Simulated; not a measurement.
# TiSi2: a test of stability by relaxation, part 2 of 2

This session takes TiSi2 and sets out to relax the cell, disturb the structure and relax it again and break the symmetry and see whether a relaxation comes back.

DFT r2SCAN, scalar-relativistic, plane waves, PAW. Earlier steps stand in the parts before.

## 4. The undisturbed cell

input.yaml reads:

```yaml
crystal:
  lattice:
    - [-1.4732301208, 1.6960728645, 4.1823458465]
    - [1.4732301208, -1.6960728645, 4.1823458465]
    - [1.4732301208, 1.6960728645, -4.1823458465]
  atoms:
    - { symbol: Ti, position: [0.0, 0.0, 0.0] }
    - { symbol: Si, position: [0.3288000635, 0.3288000635, 0.0] }
    - { symbol: Si, position: [0.6711999365, 0.6711999365, 0.0] }
basis:
  ecutwfc: 500
kpoints:
  mp_grid: { grid: [16, 16, 16] }
hamiltonian:
  xc: r2scan
scf:
  occupations: { method: gaussian, width: 0.15 }
output:
  forces: true
  stress: true
  eigenvalues: true
  write_density: true
  write_potential: true
  elf: true
  volumetric_format: npy
```

On the command line:

```bash
$ dft run input.yaml --threads 1 --pin off --max-ram 2560MiB --backend cpu --events-out ev --progress --plain --runs-dir out
```

Log, shortened:

```text
Warning: RAYON_NUM_THREADS=1 ignored (pool sized by the plan → 1); use --threads N
[...]
Pseudopotentials: kind: paw
Pseudopotential: Ti, paw, valence charge 12, recommended cutoff 500 eV (meta_gga), Ti.paw
Pseudopotential: Si, paw, valence charge 4, recommended cutoff 500 eV (meta_gga), Si.paw
Functional definition: r2SCAN
[...]
Crystal: 3 atoms, lattice volume = 41.802 Å³
Basis set: ecut = 500 eV, 1077 PW (Γ), exchange–correlation on 144×144×144 points (64 copies of the dense FFT grid, shifted against one another)
Bands: 14, of which v1, the nominal top of the filled ones, is band 10 counted from 1 (9 counted from 0)
Symmetry: 8 space group operations
Space group: Immm (ITA 71), of the structure as read, at distance tolerance 3.5e-5 Å
k-points: 621 of 4096
[...]
SCF iter   1: F=—  HF=-3783.517341 eV  |F-HF|=—  |Δ(HF+E_count)|=         —  Δρ=1.12e-2  dr2=4.63e-2  dr2_τ=2.45e-2  ethr=1.77e-3  ⟨swp⟩=5.0  Hψ=50436  notcnv=0
[...]
SCF iter   6: F=-3783.566519 eV  HF=-3783.566519 eV  |F-HF|=3.07e-8  |Δ(HF+E_count)|=   3.13e-7  Δρ=1.02e-5  dr2=3.58e-8  dr2_τ=9.84e-10  ethr=5.00e-10  ⟨swp⟩=9.3  Hψ=58719  notcnv=0
[...]
SCF converged after 6 iterations
Free energy (F): -3783.566519 eV
[...]
E sigma→0 (E₀):  -3783.559808 eV
Entropy (-TS):   -0.013421 eV (-4.474 meV/atom)
Fermi energy:    12.688272 eV
[...]
--- Forces (eV/Å), atoms counted from 1 ---
  atom   1  Ti     0.00000000     0.00000000     0.00000000
  atom   2  Si     0.00000000    -0.00000000    -0.02373954
  atom   3  Si    -0.00000000     0.00000000     0.02373954
[...]
--- Stress (GPa, compression-positive) ---
       -0.119930       0.000000       0.000000
        0.000000       0.145554      -0.000000
        0.000000      -0.000000       0.008691
  P = ⅓ Tr σ = 0.0114 GPa (0.114 kbar)
--- Band table (eV; the first three rows and the last of 621) ---
  k-point 0: bands = ["-45.9231", "-21.1966", "-21.1757", "-20.9256", "-0.7906", "7.5602", "8.3565", "10.3904", "11.9788", "13.4351", "14.9552", "15.3366", "16.1083", "16.7826"]
[...]
```

Wall time 45 s (1 thread of Intel Xeon Platinum 8488C (Sapphire Rapids), shared host); peak memory 0.91 GiB.

Axes a, b and c in the maps are those of this run's conventional cell (a, b, c = 2.946, 3.392, 8.365 Å).

Density in a lattice plane of the grid's cell (edges 2.95 and 8.36 Å, at 0.000 of the third edge), which holds Ti and Si.

Values in e/Å³, 12 rows by 6 columns:
```
 2.37  0.91  0.24  0.21  0.24  0.90
 0.28  0.24  0.20  0.18  0.20  0.24
 0.37  0.37  0.24  0.17  0.24  0.37
 0.03  0.24  0.33  0.24  0.33  0.24
 0.36  0.37  0.28  0.22  0.28  0.37
 0.26  0.23  0.19  0.17  0.19  0.23
 0.36  0.37  0.28  0.22  0.28  0.37
 0.03  0.24  0.33  0.24  0.33  0.24
 0.37  0.37  0.24  0.17  0.24  0.37
 0.28  0.24  0.20  0.18  0.20  0.24
 2.37  0.90  0.24  0.21  0.24  0.91
10.16  5.66  0.53  0.23  0.53  5.66
```
Columns run along the first of these edges and rows up along the second, over one cell in 6 and 12 even steps from the bottom left corner. Atoms in the plane (fractional): Ti at (0.00, 0.00), Si at (0.00, 0.33), Si at (0.00, 0.67).

ELF in the same plane.

Ten even steps from '0' (0.00) to '9' (0.73):
```
68425248
53136312
33344433
99632369
78632368
53553553
64786874
57987897
88766678
65555555
88766678
57987897
64786874
53553553
78632368
99632369
33344433
52136313
68425248
05725275
```
Columns run along the first of these edges and rows up along the second, over one cell in 8 and 20 even steps from the bottom left corner. Atoms in the plane (fractional): Ti at (0.00, 0.00), Si at (0.00, 0.33), Si at (0.00, 0.67).

Both are smooth fields of the valence electrons: close to the nuclei they are not physical.

Maxima of ELF outside the ion cores: 0.79 beside Si, off the lines to its neighbours, 1.0 Å from Si; 0.77 on the Si–Ti line, 1.0 Å from Si.

Reference values: F = -3783.5665 eV; pressure 0.01 GPa; largest force 0.024 eV/Å; gap on the mesh none (metal).

## 5. Changed: chi_scale 0.0

input.yaml, as its differences from that of step 4:

```diff
@@ -17,9 +17,6 @@
   occupations: { method: gaussian, width: 0.15 }
+  initial_density: { chi_scale: 0.0 }
 output:
   forces: true
+  eigenvalues: true
   stress: true
-  eigenvalues: true
-  write_density: true
-  write_potential: true
-  elf: true
-  volumetric_format: npy
```

On the command line:

```bash
$ dft run input.yaml --threads 1 --pin off --max-ram 2560MiB --backend cpu --events-out ev --progress --plain --runs-dir out
```

Log, shortened:

```text
Warning: RAYON_NUM_THREADS=1 ignored (pool sized by the plan → 1); use --threads N
[...]
[... 4 set-up lines as earlier in the session ...]
[...]
Crystal: 3 atoms, lattice volume = 41.802 Å³
Basis set: ecut = 500 eV, 1077 PW (Γ), FFT grids on a1+a3, a2+a3, a3, exchange–correlation on 100×96×144 points (64 copies of the dense FFT grid, shifted against one another)
Bands: 14, of which v1, the nominal top of the filled ones, is band 10 counted from 1 (9 counted from 0)
[... 2 set-up lines as earlier in the session ...]
k-points: 621 of 4096
[...]
SCF iter   1: F=—  HF=-3783.606706 eV  |F-HF|=—  |Δ(HF+E_count)|=         —  Δρ=4.14e-2  dr2=7.21e-1  dr2_τ=2.62e-2  ethr=3.10e-3  ⟨swp⟩=5.0  Hψ=49905  notcnv=0
[...]
SCF iter   8: F=-3783.566519 eV  HF=-3783.566519 eV  |F-HF|=7.75e-9  |Δ(HF+E_count)|=   3.94e-8  Δρ=4.77e-6  dr2=8.83e-9  dr2_τ=1.51e-10  ethr=5.00e-10  ⟨swp⟩=2.6  Hψ=31604  notcnv=0
[...]
SCF converged after 8 iterations
Free energy (F): -3783.566519 eV
[...]
E sigma→0 (E₀):  -3783.559808 eV
Entropy (-TS):   -0.013421 eV (-4.474 meV/atom)
Fermi energy:    12.688286 eV
[...]
--- Forces (eV/Å), atoms counted from 1 ---
  atom   1  Ti    -0.00000000    -0.00000000     0.00000000
  atom   2  Si     0.00000000    -0.00000000    -0.02380202
  atom   3  Si    -0.00000000     0.00000000     0.02380202
[...]
--- Stress (GPa, compression-positive) ---
       -0.119882       0.000000       0.000000
        0.000000       0.145625      -0.000000
        0.000000      -0.000000       0.008942
  P = ⅓ Tr σ = 0.0116 GPa (0.116 kbar)
--- Band table (eV; the first three rows and the last of 621) ---
  k-point 0: bands = ["-45.9231", "-21.1965", "-21.1756", "-20.9256", "-0.7907", "7.5602", "8.3565", "10.3905", "11.9788", "13.4352", "14.9550", "15.3366", "16.1083", "16.7826"]
[...]
```

It took 33 s on 1 thread of Intel Xeon Platinum 8488C (Sapphire Rapids), shared host; peak memory 0.77 GiB.

```
    run     ending  energy change  pressure (GPa)  gap (eV)  force (eV/Å)  cycles  time
 step 4  converged              0             0.0      0.00          0.02       6  45 s
variant  converged   0.0 meV/atom             0.0      0.00          0.02       8  33 s
```

The changed start doesn't alter the result here (within 0.5 meV/atom).

## 6. Breaking the symmetry

All atoms moved at random, sigma 0.25 Å a component, cell strained at random, sigma 0.1. Displacements in the unstrained cell, with the mean shift removed:

```
atom  ux (Å)  uy (Å)  uz (Å)
 Ti1   0.053   0.029   0.056
 Si2  -0.017   0.322  -0.272
 Si3  -0.036  -0.350   0.216
```

Strain (xx, yy, zz, yz, xz, xy; engineering shear): (-0.0470, -0.0164, -0.0735, 0.0159, -0.0782, 0.1093).

## 7. The disturbed cell, one point

input.yaml reads:

```yaml
crystal:
  lattice:
    - [-1.474967955, 1.6208903205, 3.9461129477]
    - [1.1477395479, -1.5544981704, 3.8039227291]
    - [1.6603180174, 1.7154955547, -3.9191888413]
  atoms:
    - { symbol: Ti, position: [0.0151379575, 0.0247706377, 0.0265369251] }
    - { symbol: Si, position: [0.3911361276, 0.2904900967, 0.0890642753] }
    - { symbol: Si, position: [0.5937259149, 0.6847392655, -0.1156012004] }
basis:
  ecutwfc: 500
kpoints:
  mp_grid: { grid: [16, 16, 16] }
hamiltonian:
  xc: r2scan
scf:
  occupations: { method: gaussian, width: 0.15 }
output:
  forces: true
  stress: true
  eigenvalues: true
```

On the command line:

```bash
$ dft run input.yaml --threads 1 --pin off --max-ram 2560MiB --backend cpu --events-out ev --progress --plain --runs-dir out
```

Log:

```text
Warning: RAYON_NUM_THREADS=1 ignored (pool sized by the plan → 1); use --threads N
basis.fft_grid_basis auto: the FFT boxes are laid along the combinations [[1, 0, 1], [0, 1, 1], [0, -1, 0]] of the cell's own vectors, 3.342, 2.815 and 4.267 Å long. The dense box has 25×24×32 points. Along the cell's own vectors, as sized, it would have 36×32×36, 2.16 times as many. basis.fft_grid_basis: typed keeps the cell's own vectors: state it where this run's energies or levels are differenced outside the engine with another run's, or held beside a run that keeps those vectors.
[... 10 set-up lines as earlier in the session ...]
Crystal: 3 atoms, lattice volume = 36.122 Å³
Basis set: ecut = 500 eV, 919 PW (Γ), FFT grids on a1+a3, a2+a3, −a2, exchange–correlation on 100×96×128 points (64 copies of the dense FFT grid, shifted against one another)
Bands: 14, of which v1, the nominal top of the filled ones, is band 10 counted from 1 (9 counted from 0)
Symmetry: 1 space group operations
Space group: P1 (ITA 1), of the structure as read, at distance tolerance 3.3e-5 Å
k-points: 2052 of 4096 (time reversal used)
[... 10 set-up lines as earlier in the session ...]
SCF iter   1: F=—  HF=-3777.648878 eV  |F-HF|=—  |Δ(HF+E_count)|=         —  Δρ=1.07e-2  dr2=2.96e-2  dr2_τ=1.12e-1  ethr=1.77e-3  ⟨swp⟩=5.0  Hψ=172234  notcnv=0
preconditioner: auto → Kerker (q_TF=auto, 2.472 Å⁻¹)  [metal: Δε(μ)=0.001 eV  Ē_g=7.970 eV  σ=0.150 eV  W_gap=0.00  n_scr=10 (ndim 8)  ℏωp=21.4 eV  f_vac=0.000  D(μ)=1.50/eV (n_scr^D=10)]
SCF iter   2: F=—  HF=-3777.711050 eV  |F-HF|=—  |Δ(HF+E_count)|=   6.22e-2  Δρ=5.56e-3  dr2=9.25e-3  dr2_τ=3.42e-4  ethr=1.48e-4  ⟨swp⟩=2.0  Hψ=71836  notcnv=0  defer=25
SCF iter   3: F=—  HF=-3777.710898 eV  |F-HF|=—  |Δ(HF+E_count)|=   1.52e-4  Δρ=2.64e-3  dr2=1.98e-3  dr2_τ=6.42e-5  ethr=4.63e-5  ⟨swp⟩=1.1  Hψ=29505  notcnv=0  defer=25
SCF iter   4: F=—  HF=-3777.710868 eV  |F-HF|=—  |Δ(HF+E_count)|=   3.03e-5  Δρ=2.90e-4  dr2=2.25e-5  dr2_τ=2.07e-6  ethr=9.91e-6  ⟨swp⟩=2.7  Hψ=46848  notcnv=0  defer=25
SCF iter   5: F=—  HF=-3777.710878 eV  |F-HF|=—  |Δ(HF+E_count)|=   1.00e-5  Δρ=8.29e-5  dr2=2.36e-6  dr2_τ=1.24e-7  ethr=1.13e-7  ⟨swp⟩=2.0  Hψ=41088  notcnv=0  defer=25
SCF iter   6: F=—  HF=-3777.710879 eV  |F-HF|=—  |Δ(HF+E_count)|=   1.00e-6  Δρ=1.75e-5  dr2=1.04e-7  dr2_τ=4.49e-9  ethr=1.18e-8  ⟨swp⟩=2.0  Hψ=41049  notcnv=0  defer=25
```

Run time: 2.2 min. Hardware: 1 thread of Intel Xeon Platinum 8488C (Sapphire Rapids), shared host.

It was stopped at the time limit.

## 8. The disturbance

Atom 1 moved 0.45 Å. Displacements in the unstrained cell, with the mean shift removed:

```
atom  ux (Å)  uy (Å)  uz (Å)
 Ti1   0.180  -0.187   0.151
 Si2  -0.090   0.093  -0.076
 Si3  -0.090   0.093  -0.076
```

## 9. The disturbed cell, one point

input.yaml reads:

```yaml
crystal:
  lattice:
    - [-1.4732301208, 1.6960728645, 4.1823458465]
    - [1.4732301208, -1.6960728645, 4.1823458465]
    - [1.4732301208, 1.6960728645, -4.1823458465]
  atoms:
    - { symbol: Ti, position: [-0.0369351244, 0.0790481529, 0.0059303851] }
    - { symbol: Si, position: [0.3472676257, 0.2892759871, -0.0029651926] }
    - { symbol: Si, position: [0.6896674987, 0.6316758601, -0.0029651926] }
basis:
  ecutwfc: 500
kpoints:
  mp_grid: { grid: [16, 16, 16] }
hamiltonian:
  xc: r2scan
scf:
  occupations: { method: gaussian, width: 0.15 }
output:
  forces: true
  stress: true
  eigenvalues: true
```

On the command line:

```bash
$ dft run input.yaml --threads 1 --pin off --max-ram 2560MiB --backend cpu --events-out ev --progress --plain --runs-dir out
```

Log:

```text
Warning: RAYON_NUM_THREADS=1 ignored (pool sized by the plan → 1); use --threads N
basis.fft_grid_basis auto: the FFT boxes are laid along the combinations [[1, 0, 1], [0, 1, 1], [0, 0, 1]] of the cell's own vectors, 3.392, 2.946 and 4.748 Å long. The dense box has 25×24×36 points. Along the cell's own vectors, as sized, it would have 36×36×36, 2.16 times as many. basis.fft_grid_basis: typed keeps the cell's own vectors: state it where this run's energies or levels are differenced outside the engine with another run's, or held beside a run that keeps those vectors.
[... 10 set-up lines as earlier in the session ...]
Crystal: 3 atoms, lattice volume = 41.802 Å³
Basis set: ecut = 500 eV, 1077 PW (Γ), FFT grids on a1+a3, a2+a3, a3, exchange–correlation on 100×96×144 points (64 copies of the dense FFT grid, shifted against one another)
Bands: 14, of which v1, the nominal top of the filled ones, is band 10 counted from 1 (9 counted from 0)
[... 1 set-up line as earlier in the session ...]
Space group: P1 (ITA 1), of the structure as read, at distance tolerance 3.5e-5 Å
k-points: 2052 of 4096 (time reversal used)
[... 10 set-up lines as earlier in the session ...]
SCF iter   1: F=—  HF=-3782.530528 eV  |F-HF|=—  |Δ(HF+E_count)|=         —  Δρ=1.16e-2  dr2=5.02e-2  dr2_τ=3.37e-2  ethr=1.77e-3  ⟨swp⟩=5.0  Hψ=168944  notcnv=0
preconditioner: auto → Kerker (q_TF=auto, 2.413 Å⁻¹)  [metal: Δε(μ)=0.002 eV  Ē_g=7.179 eV  σ=0.150 eV  W_gap=0.01  n_scr=10 (ndim 8)  ℏωp=19.9 eV  f_vac=0.000  D(μ)=1.17/eV (n_scr^D=6)]
SCF iter   2: F=—  HF=-3782.586689 eV  |F-HF|=—  |Δ(HF+E_count)|=   5.62e-2  Δρ=4.71e-3  dr2=9.08e-3  dr2_τ=7.61e-4  ethr=2.51e-4  ⟨swp⟩=2.0  Hψ=71361  notcnv=0  defer=264
SCF iter   3: F=—  HF=-3782.586863 eV  |F-HF|=—  |Δ(HF+E_count)|=   1.74e-4  Δρ=2.91e-3  dr2=3.25e-3  dr2_τ=4.21e-5  ethr=4.54e-5  ⟨swp⟩=1.0  Hψ=28464  notcnv=0  defer=264
SCF iter   4: F=—  HF=-3782.586746 eV  |F-HF|=—  |Δ(HF+E_count)|=   1.17e-4  Δρ=2.33e-4  dr2=1.73e-5  dr2_τ=6.37e-7  ethr=1.63e-5  ⟨swp⟩=2.4  Hψ=41855  notcnv=0  defer=264
SCF iter   5: F=—  HF=-3782.586762 eV  |F-HF|=—  |Δ(HF+E_count)|=   1.56e-5  Δρ=4.60e-5  dr2=6.27e-7  dr2_τ=3.25e-8  ethr=8.64e-8  ⟨swp⟩=2.0  Hψ=44105  notcnv=0  defer=264
```

Run time: 1.8 min. Hardware: 1 thread of Intel Xeon Platinum 8488C (Sapphire Rapids), shared host.

It was stopped at the time limit.

## 10. Breaking the symmetry

Cell sheared at random, sigma 0.06, atoms nudged by 0.01 Å. Displacements in the unstrained cell, with the mean shift removed:

```
atom  ux (Å)  uy (Å)  uz (Å)
 Ti1   0.009   0.003   0.004
 Si2  -0.020  -0.008  -0.001
 Si3   0.011   0.005  -0.003
```

Strain (xx, yy, zz, yz, xz, xy; engineering shear): (0.0227, -0.0498, 0.0271, -0.0334, 0.0041, 0.0795).

## 11. Single point of the disturbed structure

input.yaml reads:

```yaml
crystal:
  lattice:
    - [-1.4307544493, 1.4831881408, 4.2643485687]
    - [1.4477347275, -1.6228266449, 4.3269576748]
    - [1.565655978, 1.7400038014, -4.3209763767]
  atoms:
    - { symbol: Ti, position: [0.001410167, 0.0036793249, 0.0041614751] }
    - { symbol: Si, position: [0.3261842308, 0.3217984124, -0.0092903452] }
    - { symbol: Si, position: [0.6724056022, 0.6745222627, 0.0051288701] }
basis:
  ecutwfc: 500
kpoints:
  mp_grid: { grid: [16, 16, 16] }
hamiltonian:
  xc: r2scan
scf:
  occupations: { method: gaussian, width: 0.15 }
output:
  forces: true
  stress: true
  eigenvalues: true
```

On the command line:

```bash
$ dft run input.yaml --threads 1 --pin off --max-ram 2560MiB --backend cpu --events-out ev --progress --plain --runs-dir out
```

Log:

```text
Warning: RAYON_NUM_THREADS=1 ignored (pool sized by the plan → 1); use --threads N
basis.fft_grid_basis auto: the FFT boxes are laid along the combinations [[1, 0, 1], [0, 1, 1], [-1, 0, 0]] of the cell's own vectors, 3.227, 3.016 and 4.736 Å long. The dense box has 24×24×36 points. Along the cell's own vectors, as sized, it would have 36×36×36, 2.25 times as many. basis.fft_grid_basis: typed keeps the cell's own vectors: state it where this run's energies or levels are differenced outside the engine with another run's, or held beside a run that keeps those vectors.
[... 10 set-up lines as earlier in the session ...]
Crystal: 3 atoms, lattice volume = 41.642 Å³
Basis set: ecut = 500 eV, 1053 PW (Γ), FFT grids on a1+a3, a2+a3, −a1, exchange–correlation on 96×96×144 points (64 copies of the dense FFT grid, shifted against one another)
Bands: 14, of which v1, the nominal top of the filled ones, is band 10 counted from 1 (9 counted from 0)
[... 2 set-up lines as earlier in the session ...]
k-points: 2052 of 4096 (time reversal used)
[... 10 set-up lines as earlier in the session ...]
SCF iter   1: F=—  HF=-3783.316443 eV  |F-HF|=—  |Δ(HF+E_count)|=         —  Δρ=1.22e-2  dr2=6.52e-2  dr2_τ=2.55e-2  ethr=1.77e-3  ⟨swp⟩=5.0  Hψ=167278  notcnv=0
preconditioner: auto → Kerker (q_TF=auto, 2.414 Å⁻¹)  [metal: Δε(μ)=0.000 eV  Ē_g=7.220 eV  σ=0.150 eV  W_gap=0.00  n_scr=10 (ndim 8)  ℏωp=19.9 eV  f_vac=0.000  D(μ)=1.61/eV (n_scr^D=10)]
SCF iter   2: F=—  HF=-3783.362419 eV  |F-HF|=—  |Δ(HF+E_count)|=   4.60e-2  Δρ=4.48e-3  dr2=7.53e-3  dr2_τ=1.03e-3  ethr=3.26e-4  ⟨swp⟩=2.1  Hψ=70937  notcnv=0  defer=107
SCF iter   3: F=—  HF=-3783.362637 eV  |F-HF|=—  |Δ(HF+E_count)|=   2.18e-4  Δρ=2.82e-3  dr2=2.85e-3  dr2_τ=4.61e-5  ethr=3.76e-5  ⟨swp⟩=1.0  Hψ=28621  notcnv=0  defer=107
SCF iter   4: F=—  HF=-3783.362548 eV  |F-HF|=—  |Δ(HF+E_count)|=   8.94e-5  Δρ=1.11e-3  dr2=4.52e-4  dr2_τ=7.65e-6  ethr=1.43e-5  ⟨swp⟩=1.0  Hψ=28621  notcnv=0  defer=107
SCF iter   5: F=—  HF=-3783.362527 eV  |F-HF|=—  |Δ(HF+E_count)|=   2.09e-5  Δρ=1.98e-4  dr2=1.70e-5  dr2_τ=2.50e-7  ethr=2.26e-6  ⟨swp⟩=2.0  Hψ=46823  notcnv=0  defer=107
Error: SIGTERM received: cancelled by the caller after 5 completed SCF iterations
```

It took 86 s on 1 thread of Intel Xeon Platinum 8488C (Sapphire Rapids), shared host.

Time ran out before the run ended; nothing from it is used below.

## 12. What came out

What follows sums up all 2 parts. Changes of volume or cell count from the first structure of part 1.

```
                                                                               quantity                                                                      value
                                                            relaxed cell (conventional)  a = 2.946 Å, b = 3.392 Å, c = 8.365 Å, α = 90.00°, β = 90.00°, γ = 90.00°
                                                                   space group (0.01 Å)                                                              Immm (No. 71)
                                                                                 volume                                                              13.93 Å³/atom
                formation energy (elements from runs with the same settings, not shown)                                                              -0.35 eV/atom
all atoms moved at random, sigma 0.25 A a component, cell strained at random, sigma 0.1                                                                    timeout
                                                                    atom 1 moved 0.45 A                                                                    timeout
                             cell sheared at random, sigma 0.06, atoms nudged by 0.01 A                                                                    timeout
                                        step 5, run with chi_scale 0.0 (against step 4)                                                               0.0 meV/atom
```

What this shows: Relaxation lowered the volume by 1.6 %. Test of stability by relaxation, step 6: this part did not finish, so it gives no result. Test of stability by relaxation, step 8: this part did not finish, so it gives no result. Test of stability by relaxation, step 10: this part did not finish, so it gives no result.
